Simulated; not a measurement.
**AsH₂+ (triplet): one geometry, many settings at scale of all distances = 1.764**

What do other methods and options give for AsH₂+ (triplet) at this geometry, and how long do they take?

Program: an electronic-structure code, Gaussian basis. Level of theory: the settings change from run to run. These are calculated values, not measurements.

15 further runs of the same task are left out: 9 that didn't finish, 6 set aside as unsound or not needed.

## 1. What is computed

The geometry derives from a PBE0/def2-TZVP stationary point (not a proven minimum). All distances are scaled together. No spin-orbit coupling is included. The filled d shell of As may be among the frozen orbitals whatever the setting's name suggests; the logs give the count.

3 atoms, charge 1, spin multiplicity 3.

Atoms are counted from 1 here; the program's logs count them from 0.

No contacts short enough for the rule that draws bonds.

## 2. CCSDT/def2-SVP

Contents of in.yaml:

```yaml
crystal:
  periodic: [false, false, false]
  atoms:
    - {symbol: As, position_ang: [0.000000, -0.033689, 0.000000]}
    - {symbol: H, position_ang: [0.000000, 1.252082, -2.335555]}
    - {symbol: H, position_ang: [0.000000, 1.252082, 2.335555]}
basis:
  gaussian: {orbitals: def2-SVP}
total_charge: 1
magnetization: {spin_polarized: true, initial_magnetization: 2}
hamiltonian: {xc: {name: PBE0}}
correlation: {method: ccsdt, electrons: outside_noble_gas}
scf: {lower_state_search: off}
```

Launch:

```sh
$ dft run in.yaml --threads 1 --pin off --events-out ev --progress --plain --max-ram 2393MiB
```

The program printed, cut to the lines that bear on the results:

```text
Functional definition: PBE0
  name "PBE0"
  cite "Adamo & Barone, J. Chem. Phys. 110, 6158 (1999) doi:10.1063/1.478522"
  cite "Perdew, Burke & Ernzerhof, Phys. Rev. Lett. 77, 3865 (1996) doi:10.1103/PhysRevLett.77.3865"
  parent pbe
[...]
626 factors; integrals over basis functions are off by at most 1.4e-7 eV
[...]
mean field -60842.71543051 eV, -2235.9285513976 hartree, gradient 3.1e-6 eV, S^2 2.465853; 0 other end points of the search recorded, 0 dependent functions left out
14 core orbitals not correlated: weight in the atoms' cores, before any rotation towards them, 1.000 or more for the frozen orbitals, at most 0.000 for the correlated occupied ones
reference -60804.76774767 eV, -2234.5339997751 hartree; 4, 2 occupied and 24, 26 virtual orbitals, 626 factors
second order -1.67601400 eV of doubles, -0.31229205 eV of singles
cycle   1  -2.32678046 eV  change   -3.4e-1 eV  update   7.2e-2
[...]
cycle  38  -3.27693511 eV  change   -5.0e-8 eV  update   1.1e-7
Total energy: -60808.04468278 eV, -2234.6544249191 hartree
Checks for a lower state left out: stability, starts, cluster_reference, orbital_swaps, neighbouring_geometries, increment
```

Wall time 1.9 s (1 thread of Intel Xeon 6975P-C, shared host).

From the report: ⟨S²⟩ of the determinant 2.466 (pure triplet: 2.00); correlation -3.2769 eV; T1 0.119; largest double amplitude 0.42. The orbitals are Kohn-Sham ones, so correlation energy and T1 don't compare with those on Hartree-Fock orbitals.

## 3. CASSCF(2,8)/cc-pVDZ

Contents of in.yaml:

```yaml
crystal:
  periodic: [false, false, false]
  atoms:
    - {symbol: As, position_ang: [0.000000, -0.033689, 0.000000]}
    - {symbol: H, position_ang: [0.000000, 1.252082, -2.335555]}
    - {symbol: H, position_ang: [0.000000, 1.252082, 2.335555]}
basis:
  gaussian: {orbitals: cc-pVDZ}
total_charge: 1
magnetization: {spin_polarized: false, initial_magnetization: 2}
correlation: {active_space: {window: {electrons: 2, orbitals: 8}, states: [{multiplicity: 3, weights: [1, 1, 1]}], root: 0}}
accuracy: high
scf: {lower_state_search: off}
```

Launched as before.

The program printed, cut to the lines that bear on the results:

```text
Functional definition: HF
  name "HF"
  cite "Fock, Z. Phys. 61, 126 (1930) doi:10.1007/BF01340294"
  parent pbe
[...]
656 factors; integrals over basis functions are off by at most 4.5e-9 eV
[...]
mean field -60810.02715115 eV, -2234.7272792878 hartree, gradient 4.8e-8 eV, S^2 2.000000; 0 other end points of the search recorded, 0 dependent functions left out
reference -60810.02715115 eV, -2234.7272792878 hartree; 18, 16 occupied and 19, 21 virtual orbitals, 656 factors
state -60810.79416571 eV, -2234.7554665531 hartree
state -60810.42883946 eV, -2234.7420410612 hartree
state -60808.45434861 eV, -2234.6694798608 hartree
Total energy: -60810.79416571 eV, -2234.7554665531 hartree
Checks for a lower state left out: stability, starts, cluster_reference, orbital_swaps, neighbouring_geometries, increment
```

Run time: 1.5 s. Hardware: 1 thread of Intel Xeon 6975P-C, shared host.

From the report: 64 determinants; active occupations (of the averaged states) 1.00, 0.33, 0.33, 0.33, 0.00, 0.00, 0.00, 0.00.

## 4. NEVPT2(2,7)/cc-pVDZ

in.yaml, as its differences from that of step 3:

```diff
@@ -10,4 +10,3 @@
 magnetization: {spin_polarized: false, initial_magnetization: 2}
-correlation: {active_space: {window: {electrons: 2, orbitals: 8}, states: [{multiplicity: 3, weights: [1, 1, 1]}], root: 0}}
-accuracy: high
+correlation: {method: sc_nevpt2, electrons: outside_noble_gas, active_space: {window: {electrons: 2, orbitals: 7}}}
 scf: {lower_state_search: off}
```

Same command.

The program printed, cut to the lines that bear on the results:

```text
Functional definition: HF
  name "HF"
  cite "Fock, Z. Phys. 61, 126 (1930) doi:10.1007/BF01340294"
  parent pbe
[...]
417 factors; integrals over basis functions are off by at most 6.4e-4 eV
[...]
mean field -60810.93506524 eV, -2234.7606445154 hartree, gradient 1.5e-6 eV, S^2 2.000000; 0 other end points of the search recorded, 0 dependent functions left out
reference -60810.93506524 eV, -2234.7606445154 hartree; 18, 16 occupied and 19, 21 virtual orbitals, 417 factors
state -60810.95127901 eV, -2234.7612403604 hartree
state -60810.95127901 eV, -2234.7612403604 hartree; corrected -60813.08023541 eV, -2234.8394780649 hartree
WARN: 1 active orbitals are nearly empty or full. The corrections depend on them more than the energy does, and are more stable in an active space without them
Total energy: -60813.08023541 eV, -2234.8394780649 hartree
Checks for a lower state left out: stability, starts, cluster_reference, orbital_swaps, neighbouring_geometries, increment
```

It took 1.3 s on 1 thread of Intel Xeon 6975P-C, shared host.

From the report: 24 determinants; active occupations 1.00, 1.00, 0.00, 0.00, 0.00, 0.00, 0.00. The report marks this result as in doubt.

## 5. CCSD(T) on ROHF/cc-pVDZ

in.yaml, as its differences from that of step 4:

```diff
@@ -10,3 +10,2 @@
 magnetization: {spin_polarized: false, initial_magnetization: 2}
-correlation: {method: sc_nevpt2, electrons: outside_noble_gas, active_space: {window: {electrons: 2, orbitals: 7}}}
-scf: {lower_state_search: off}
+correlation: {method: ccsd_t, electrons: outside_noble_gas, diis_vectors: 4}
```

Launched as before.

The program printed, cut to the lines that bear on the results:

```text
Functional definition: HF
  name "HF"
  cite "Fock, Z. Phys. 61, 126 (1930) doi:10.1007/BF01340294"
  parent pbe
[...]
417 factors; integrals over basis functions are off by at most 6.4e-4 eV
[...]
mean field -60810.93506524 eV, -2234.7606445154 hartree, gradient 1.5e-6 eV, S^2 2.000000; 23 other end points of the search recorded, 0 dependent functions left out
[...]
determinant -60810.93506524 eV, -2234.7606445154 hartree, with singles and doubles -60814.59968675 eV, -2234.8953168720 hartree
determinant -60810.71809353 eV, -2234.7526709522 hartree, with singles and doubles -60813.01599303 eV, -2234.8371172012 hartree
determinant -60810.55286820 eV, -2234.7465990331 hartree, with singles and doubles -60814.16054528 eV, -2234.8791787206 hartree
determinant -60810.52176279 eV, -2234.7454559303 hartree, with singles and doubles -60812.97925863 eV, -2234.8357672368 hartree
[...]
determinant -60810.21006967 eV, -2234.7340014195 hartree, with singles and doubles -60814.53255998 eV, -2234.8928500084 hartree
determinant -60810.21006967 eV, -2234.7340014195 hartree, with singles and doubles -60814.63422552 eV, -2234.8965861484 hartree
unrestricted determinant -60812.82780745 eV, -2234.8302015088 hartree, S^2 2.9122
14 core orbitals not correlated: weight in the atoms' cores, before any rotation towards them, 1.000 or more for the frozen orbitals, at most 0.000 for the correlated occupied ones
reference -60810.93506524 eV, -2234.7606445154 hartree; 4, 2 occupied and 19, 21 virtual orbitals, 417 factors
second order -2.34365387 eV of doubles, -0.06933314 eV of singles
cycle   1  -2.87562362 eV  change   -6.7e-1 eV  update   1.2e-1
[...]
cycle  36  -3.68970697 eV  change   -8.0e-7 eV  update   2.3e-6
perturbative correction -0.16638052 eV, -0.0061143713 hartree
WARN: these amplitudes may be one of several solutions (largest doubles amplitude 0.35, level shift 1.53 eV)
Total energy: -60814.79115273 eV, -2234.9023531168 hartree
```

Wall time 6 s (1 thread of Intel Xeon 6975P-C, shared host).

From the report: correlation -3.8561 eV; T1 0.109; largest double amplitude 0.35. The report flags that the cluster equations may have other roots.

## 6. BCCD(T) on UHF/6-31G

Contents of in.yaml:

```yaml
crystal:
  periodic: [false, false, false]
  atoms:
    - {symbol: As, position_ang: [0.000000, -0.033689, 0.000000]}
    - {symbol: H, position_ang: [0.000000, 1.252082, -2.335555]}
    - {symbol: H, position_ang: [0.000000, 1.252082, 2.335555]}
basis:
  gaussian: {orbitals: 6-31G}
total_charge: 1
magnetization: {spin_polarized: true, initial_magnetization: 2}
correlation: {method: bccd_t, electrons: valence, diis_vectors: 4}
```

The command is unchanged.

The program printed, cut to the lines that bear on the results:

```text
Functional definition: HF
  name "HF"
  cite "Fock, Z. Phys. 61, 126 (1930) doi:10.1007/BF01340294"
  parent pbe
[...]
322 factors; integrals over basis functions are off by at most 5.9e-4 eV
[...]
mean field -60804.37894740 eV, -2234.5197116286 hartree, gradient 2.2e-6 eV, S^2 2.905131; 31 other end points of the search recorded, 0 dependent functions left out
determinant -60804.37894740 eV, -2234.5197116286 hartree, with singles and doubles -60808.84899300 eV, -2234.6839827746 hartree
determinant -60803.85613170 eV, -2234.5004985062 hartree, with singles and doubles -60808.38888336 eV, -2234.6670740571 hartree
determinant -60803.82184683 eV, -2234.4992385603 hartree, with singles and doubles -60808.19272278 eV, -2234.6598652888 hartree
determinant -60803.76716981 eV, -2234.4972292170 hartree, with singles and doubles -60808.73020907 eV, -2234.6796175456 hartree
[...]
determinant -60802.34194119 eV, -2234.4448530311 hartree, with singles and doubles -60807.21435869 eV, -2234.6239110718 hartree
determinant -60802.15993536 eV, -2234.4381644403 hartree, with singles and doubles -60807.14372589 eV, -2234.6213153642 hartree
determinant -60801.77310792 eV, -2234.4239487941 hartree, with singles and doubles -60806.63426785 eV, -2234.6025931263 hartree
9 core orbitals not correlated: weight in the atoms' cores, before any rotation towards them, 1.000 or more for the frozen orbitals, at most 0.000 for the correlated occupied ones
reference -60804.37894740 eV, -2234.5197116286 hartree; 9, 7 occupied and 15, 17 virtual orbitals, 322 factors
second order -4.47206570 eV of doubles, -0.00000000 eV of singles
cycle   1  -4.68946153 eV  change   -1.3e-1 eV  update   5.7e-2
[...]
cycle  46  -4.56424143 eV  change   -5.9e-6 eV  update   6.7e-6
perturbative correction -0.07420012 eV, -0.0027268042 hartree
Total energy: -60809.01738896 eV, -2234.6901712117 hartree
```

Run time: 9.5 s. Hardware: 1 thread of Intel Xeon 6975P-C, shared host.

From the report: ⟨S²⟩ of the determinant 2.905 (pure triplet: 2.00); correlation -4.6384 eV; largest double amplitude 0.33. The determinant is far from a pure spin state, so its energy mixes those of several spin states (harmless only where they are near-degenerate, as at dissociation).

## 7. CCSDT on UHF/cc-pVDZ

in.yaml, as its differences from that of step 6:

```diff
@@ -7,5 +7,7 @@
 basis:
-  gaussian: {orbitals: 6-31G}
+  gaussian: {orbitals: cc-pVDZ}
 total_charge: 1
 magnetization: {spin_polarized: true, initial_magnetization: 2}
-correlation: {method: bccd_t, electrons: valence, diis_vectors: 4}
+hamiltonian: {pseudopotentials: {relativity: none}}
+correlation: {method: ccsdt, electrons: outside_noble_gas}
+scf: {lower_state_search: off}
```

Same command.

The program printed, cut to the lines that bear on the results:

```text
Functional definition: HF
  name "HF"
  cite "Fock, Z. Phys. 61, 126 (1930) doi:10.1007/BF01340294"
  parent pbe
[...]
672 factors; integrals over basis functions are off by at most 1.1e-7 eV
[...]
mean field -60812.36296338 eV, -2234.8131188042 hartree, gradient 1.5e-6 eV, S^2 2.806699; 0 other end points of the search recorded, 0 dependent functions left out
14 core orbitals not correlated: weight in the atoms' cores, before any rotation towards them, 1.000 or more for the frozen orbitals, at most 0.000 for the correlated occupied ones
reference -60812.36296338 eV, -2234.8131188042 hartree; 4, 2 occupied and 19, 21 virtual orbitals, 672 factors
second order -1.16795520 eV of doubles, -0.00000000 eV of singles
cycle   1  -1.50767359 eV  change   -3.4e-1 eV  update   6.4e-2
[...]
cycle  36  -2.55871815 eV  change    5.3e-7 eV  update   3.9e-7
WARN: these amplitudes may be one of several solutions (largest doubles amplitude 0.52, level shift 0.00 eV)
Total energy: -60814.92168153 eV, -2234.9071499619 hartree
Checks for a lower state left out: stability, starts, cluster_reference, orbital_swaps, neighbouring_geometries, increment
```

It took 1.4 s on 1 thread of Intel Xeon 6975P-C, shared host.

From the report: ⟨S²⟩ of the determinant 2.807 (pure triplet: 2.00); correlation -2.5587 eV; T1 0.165; largest double amplitude 0.52. The determinant is far from a pure spin state, so its energy mixes those of several spin states (harmless only where they are near-degenerate, as at dissociation). The report flags that the cluster equations may have other roots.

## 8. MRCISD+Q(relaxed)(6,7)/cc-pVDZ

Contents of in.yaml:

```yaml
crystal:
  periodic: [false, false, false]
  atoms:
    - {symbol: As, position_ang: [0.000000, -0.033689, 0.000000]}
    - {symbol: H, position_ang: [0.000000, 1.252082, -2.335555]}
    - {symbol: H, position_ang: [0.000000, 1.252082, 2.335555]}
basis:
  gaussian: {orbitals: cc-pVDZ}
total_charge: 1
magnetization: {spin_polarized: false, initial_magnetization: 2}
correlation: {method: fic_mrcisd_q_relaxed, electrons: outside_noble_gas, active_space: {window: {electrons: 6, orbitals: 7}}}
scf: {lower_state_search: off}
```

Same command.

The program printed, cut to the lines that bear on the results:

```text
Functional definition: HF
  name "HF"
  cite "Fock, Z. Phys. 61, 126 (1930) doi:10.1007/BF01340294"
  parent pbe
[...]
417 factors; integrals over basis functions are off by at most 6.4e-4 eV
[...]
mean field -60810.93506524 eV, -2234.7606445154 hartree, gradient 1.5e-6 eV, S^2 2.000000; 0 other end points of the search recorded, 0 dependent functions left out
reference -60810.93506524 eV, -2234.7606445154 hartree; 18, 16 occupied and 19, 21 virtual orbitals, 417 factors
state -60813.65374836 eV, -2234.8605542771 hartree
contracted CI cycle   1: correlation -0.00000000 eV, -0.0000000000 hartree, residual 7.02e0 eV
contracted CI cycle   2: correlation -1.20751297 eV, -0.0443752833 hartree, residual 1.29e0 eV
contracted CI cycle   3: correlation -1.24622776 eV, -0.0457980254 hartree, residual 4.39e-1 eV
[...]
contracted CI cycle   8: correlation -1.25469197 eV, -0.0461090795 hartree, residual 4.66e-2 eV
contracted CI cycle   9: correlation -1.25480767 eV, -0.0461133313 hartree, residual 3.36e-2 eV
contracted CI cycle  10: correlation -1.25486341 eV, -0.0461153796 hartree, residual 2.65e-2 eV
contracted CI cycle  11: correlation -1.25489542 eV, -0.0461165560 hartree, residual 2.09e-2 eV
contracted CI cycle  12: correlation -1.25491038 eV, -0.0461171058 hartree, residual 1.18e-2 eV
contracted CI cycle  13: correlation -1.25491419 eV, -0.0461172459 hartree, residual 4.19e-3 eV
contracted CI cycle  14: correlation -1.25491464 eV, -0.0461172624 hartree, residual 1.61e-3 eV
contracted CI cycle  15: correlation -1.25491472 eV, -0.0461172653 hartree, residual 7.63e-4 eV
state -60813.65374836 eV, -2234.8605542771 hartree; corrected -60814.95150794 eV, -2234.9082460621 hartree
Total energy: -60814.95150794 eV, -2234.9082460621 hartree
Checks for a lower state left out: stability, starts, cluster_reference, orbital_swaps, neighbouring_geometries, increment
```

It took 1.4 s on 1 thread of Intel Xeon 6975P-C, shared host.

From the report: 304 determinants; active occupations 1.96, 1.49, 1.01, 1.00, 0.30, 0.24, 0.01.

## 9. CASCI(6,6)/STO-3G

Contents of in.yaml:

```yaml
crystal:
  periodic: [false, false, false]
  atoms:
    - {symbol: As, position_ang: [0.000000, -0.033689, 0.000000]}
    - {symbol: H, position_ang: [0.000000, 1.252082, -2.335555]}
    - {symbol: H, position_ang: [0.000000, 1.252082, 2.335555]}
basis:
  gaussian: {orbitals: STO-3G}
total_charge: 1
magnetization: {spin_polarized: false, initial_magnetization: 2}
correlation: {active_space: {window: {electrons: 6, orbitals: 6}, fixed_orbitals: true}}
output: {forces: true}
```

Same command.

The program printed, cut to the lines that bear on the results:

```text
Functional definition: HF
  name "HF"
  cite "Fock, Z. Phys. 61, 126 (1930) doi:10.1007/BF01340294"
  parent pbe
[...]
192 factors; integrals over basis functions are off by at most 1.6e-5 eV
[...]
mean field -60133.44184193 eV, -2209.8632277802 hartree, gradient 6.7e-7 eV, S^2 2.000000; 19 other end points of the search recorded, 0 dependent functions left out
reference -60133.44184193 eV, -2209.8632277802 hartree; 18, 16 occupied and 2, 4 virtual orbitals, 192 factors
state -60136.45901347 eV, -2209.9741067890 hartree
[...]
Total energy: -60136.45901347 eV, -2209.9741067890 hartree
Atom 0 at     0.000000    -0.033689     0.000000 Å, force    -0.000000     0.929570     0.000000 eV/Å
Atom 1 at     0.000000     1.252082    -2.335555 Å, force    -0.000000    -0.464785     0.878479 eV/Å
Atom 2 at     0.000000     1.252082     2.335555 Å, force     0.000000    -0.464785    -0.878479 eV/Å
Dipole moment:     0.000000     0.040668     0.000000 e Å
```

Run time: 0.69 s. Hardware: 1 thread of Intel Xeon 6975P-C, shared host.

From the report: 104 determinants; active occupations 1.96, 1.33, 1.00, 1.00, 0.36, 0.34.

## 10. NEVPT2(10,7)/cc-pVDZ

Contents of in.yaml:

```yaml
crystal:
  periodic: [false, false, false]
  atoms:
    - {symbol: As, position_ang: [0.000000, -0.033689, 0.000000]}
    - {symbol: H, position_ang: [0.000000, 1.252082, -2.335555]}
    - {symbol: H, position_ang: [0.000000, 1.252082, 2.335555]}
basis:
  gaussian: {orbitals: cc-pVDZ}
total_charge: 1
magnetization: {spin_polarized: false, initial_magnetization: 2}
correlation: {method: sc_nevpt2, electrons: all, active_space: {window: {electrons: 10, orbitals: 7}}}
```

Launched as before.

The program printed, cut to the lines that bear on the results:

```text
Functional definition: HF
  name "HF"
  cite "Fock, Z. Phys. 61, 126 (1930) doi:10.1007/BF01340294"
  parent pbe
[...]
417 factors; integrals over basis functions are off by at most 6.4e-4 eV
[...]
mean field -60810.93506524 eV, -2234.7606445154 hartree, gradient 1.5e-6 eV, S^2 2.000000; 19 other end points of the search recorded, 0 dependent functions left out
reference -60810.71809353 eV, -2234.7526709522 hartree; 18, 16 occupied and 19, 21 virtual orbitals, 417 factors
state -60812.94602394 eV, -2234.8345458846 hartree
state -60812.94602394 eV, -2234.8345458846 hartree; corrected -60814.73997523 eV, -2234.9004723785 hartree
WARN: 2 active orbitals are nearly empty or full. The corrections depend on them more than the energy does, and are more stable in an active space without them
Total energy: -60814.73997523 eV, -2234.9004723785 hartree
```

It took 4.4 s on 1 thread of Intel Xeon 6975P-C, shared host.

From the report: 220 determinants; active occupations 2.00, 2.00, 2.00, 1.55, 1.00, 1.00, 0.45. The report marks this result as in doubt.

## 11. The runs in one table

Where basis and cores are those of an earlier FCI/cc-pVDZ run (-60814.9312 eV), and the state is the same kind, the miss against it is given. † marks a result that the program doubts.

```tsv
level	correlated	functions	energy (eV)	from FCI (meV)	time
CCSDT/def2-SVP (on PBE0 orbitals)	outside noble gas	42	-60808.0447		1.9 s
CASSCF(2,8)/cc-pVDZ (lowest root of an average)		37	-60810.7942		1.5 s
NEVPT2(2,7)/cc-pVDZ †	outside noble gas	37	-60813.0802	1850.9	1.3 s
CCSD(T) on ROHF/cc-pVDZ †	outside noble gas	37	-60814.7912	140.0	6 s
BCCD(T) on UHF/6-31G	valence	33	-60809.0174		9.5 s
CCSDT on UHF/cc-pVDZ †	outside noble gas	37	-60814.9217		1.4 s
MRCISD+Q(relaxed)(6,7)/cc-pVDZ	outside noble gas	37	-60814.9515	-20.3	1.4 s
CASCI(6,6)/STO-3G		20	-60136.4590		0.69 s
NEVPT2(10,7)/cc-pVDZ †	all	37	-60814.7400		4.4 s
```

## 12. What came out

```
quantity                        value
    runs                            9
quickest    CASCI(6,6)/STO-3G, 0.69 s
 slowest  BCCD(T) on UHF/6-31G, 9.5 s
```

**Reading.** Total energies in different bases, with other cores or another treatment of relativity can't be set against each other. BCCD(T) on UHF/6-31G took 14 times as long as CASCI(6,6)/STO-3G; the jobs differ in more than the method. Among the correlated runs with a miss given, it spans -20 to +1851 meV.
